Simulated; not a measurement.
# Li5Mg (P-62m): convergence test of the plane-wave cutoff from a Python script

How high a cutoff does Li5Mg (P-62m) need? Aim: a convergence test of the plane-wave cutoff, for Li5Mg (P-62m), run from a script.

Computed with an electronic-structure code through its Python package. Level of theory: DFT PBE+D4, plane waves, PAW.

**1. The system**

It takes space group P-62m (No. 189, hexagonal). Conventional cell: a = 5.274 Å, b = 5.274 Å, c = 5.053 Å, α = 90.00°, β = 90.00°, γ = 120.00°. Around Li (site symmetry m2m) lie 10 Li at 3.04 to 3.08 Å and 2 Mg at 3.07 Å. Li (site symmetry -6) has 3 Mg at 3.05 Å and 9 Li at 3.05 to 3.08 Å as nearest neighbours. Around Mg (site symmetry -62m) lie 12 Li at 3.05 to 3.07 Å.

No structure file is read: the coordinates are typed or built in the script.

**2. The script**

The input, li5mg.py:

```python
import csv
import warnings

import dft

warnings.simplefilter("ignore", dft.DeckWarning)

li5mg = (
    dft.Lattice.from_parameters(5.274126, 5.274126, 5.053199, alpha=90, beta=90, gamma=120)
    .space_group(189)
    .atom("Li", (0.332251, 0.0, 0.0))
    .atom("Li", (2 / 3, 1 / 3, 0.5))
    .atom("Mg", (0.0, 0.0, 0.5))
)

calc = li5mg.calculation()
calc = calc.kpoints(6).functional(dft.Functional.PBE, dispersion="D4")
calc = calc.scf(tolerance=1e-06, self_checks="low")
calc = calc.occupations("fermi_dirac", width=150 * dft.meV).stress()

rows = []
for value in [250, 325, 400, 475, 550, 625]:
    summary = calc.basis(value).run().report
    rows.append((value, summary["free_energy_ev"] / len(summary["lattice"]["sites"]), summary["n_iterations"], sum(summary["stress_gpa"][i][i] for i in range(3)) / 3, summary["n_pw"]))

with open("ecut.csv", "w", newline="") as handle:
    writer = csv.writer(handle)
    writer.writerow(["cutoff (eV)", "F/atom (eV)", "iterations", "P (GPa)", "plane waves"])
    writer.writerows([round(v, 5) if isinstance(v, float) else v for v in row] for row in rows)

for row in rows[:-1]:
    shift = 1000 * (row[1] - rows[-1][1])
    print(f"{row[0]}: {shift:+.2f} meV/atom" + ("  (within 1 meV)" if abs(shift) < 1 else ""))
```

**3. The calls as engine input**

The package turns the script's settings into the engine's input (first run):

```yaml
crystal:
  lattice:
    a: 5.274126
    b: 5.274126
    c: 5.053199
    alpha: 90.0
    beta: 90.0
    gamma: 120.0
  space_group: 189
  atoms:
    - { symbol: Li, position: [0.332251, 0.0, 0.0] }
    - { symbol: Li, position: [0.6666666666666666, 0.3333333333333333, 0.5] }
    - { symbol: Mg, position: [0.0, 0.0, 0.5] }
basis:
  ecutwfc: 250.0
kpoints:
  mp_grid:
    grid: [6, 6, 6]
hamiltonian:
  xc: pbe
  dispersion: d4
scf:
  self_checks: low
  convergence:
    dr2_threshold: 1.0e-06
  occupations:
    method: fermi_dirac
    width: 0.15
output:
  stress: true
```

**4. Launch**

Launch:

```sh
$ python li5mg.py
```

The log of the run:

```text
RunWarning: dispersion: an atom stands within reach of a switch of its C6 between two reference coordination numbers of its element: through that C6 alone, e_disp changes by 0.025 eV or more while the distances to its neighbours run over a stretch of 0.05 Å [...]
250: +63.64 meV/atom
325: +1.64 meV/atom
400: +0.19 meV/atom  (within 1 meV)
475: +0.13 meV/atom  (within 1 meV)
550: +0.06 meV/atom  (within 1 meV)
```

(Warnings from the package without file and line, shortened.)

It took 14 s on 1 thread, shared host.

ecut.csv, as written:

```csv
cutoff (eV),F/atom (eV),iterations,P (GPa),plane waves
250,-491.20975,6,-0.14978,1117
325,-491.27175,6,-0.18563,1629
400,-491.27321,6,-0.18502,2195
475,-491.27327,6,-0.18533,2861
550,-491.27334,6,-0.18553,3553
625,-491.2734,6,-0.18545,4317
```

**5. What changed from run to run**

The engine's inputs for some of the other runs:

Run 2, against run 1:

```diff
@@ -15 +15 @@
-  ecutwfc: 250.0
+  ecutwfc: 325.0
```

Run 4, against run 1:

```diff
@@ -15 +15 @@
-  ecutwfc: 250.0
+  ecutwfc: 475.0
```

Run 5, against run 1:

```diff
@@ -15 +15 @@
-  ecutwfc: 250.0
+  ecutwfc: 550.0
```

**6. The runs side by side**

One row for each of the 6 runs:

```csv
run,cutoff (eV),energy from run 6 (meV/atom),pressure (GPa),SCF cycles,CPU time (s)
1,250,63.64,-0.15,6,1.2
2,325,1.64,-0.19,6,1.4
3,400,0.19,-0.19,6,2
4,475,0.13,-0.19,6,2.4
5,550,0.06,-0.19,6,2.7
6,625,0.00,-0.19,6,3.2
```

Energies are free energies F = E - TS of the smeared occupations. 

**7. Outcome**

| quantity | value |
| --- | --- |
| runs compared | 6 |
| last run but one, from the last | +0.06 meV/atom |
| within 5 meV/atom of the last run from | 325 |

In words: From 400 eV on it stays within 1 meV an atom of the value at 625 eV; the first row (250 eV) is off by 63.6 meV and the last but one by 0.06 meV. The energy falls steadily, as expected when plane waves are added. The pressure moves from -0.15 to -0.19 GPa (the program's stress holds a Pulay correction, so it settles early). A Fermi-Dirac width this large means warm electrons, whose thermal share enters the free energy. The program warned that this SCF threshold is loose for forces or stresses. The structure comes from a database of computed cells and needn't be a stable or known phase. Shifts are counted from the last row, which is itself no proven limit. The script silences the program's warnings, which a real study should read.
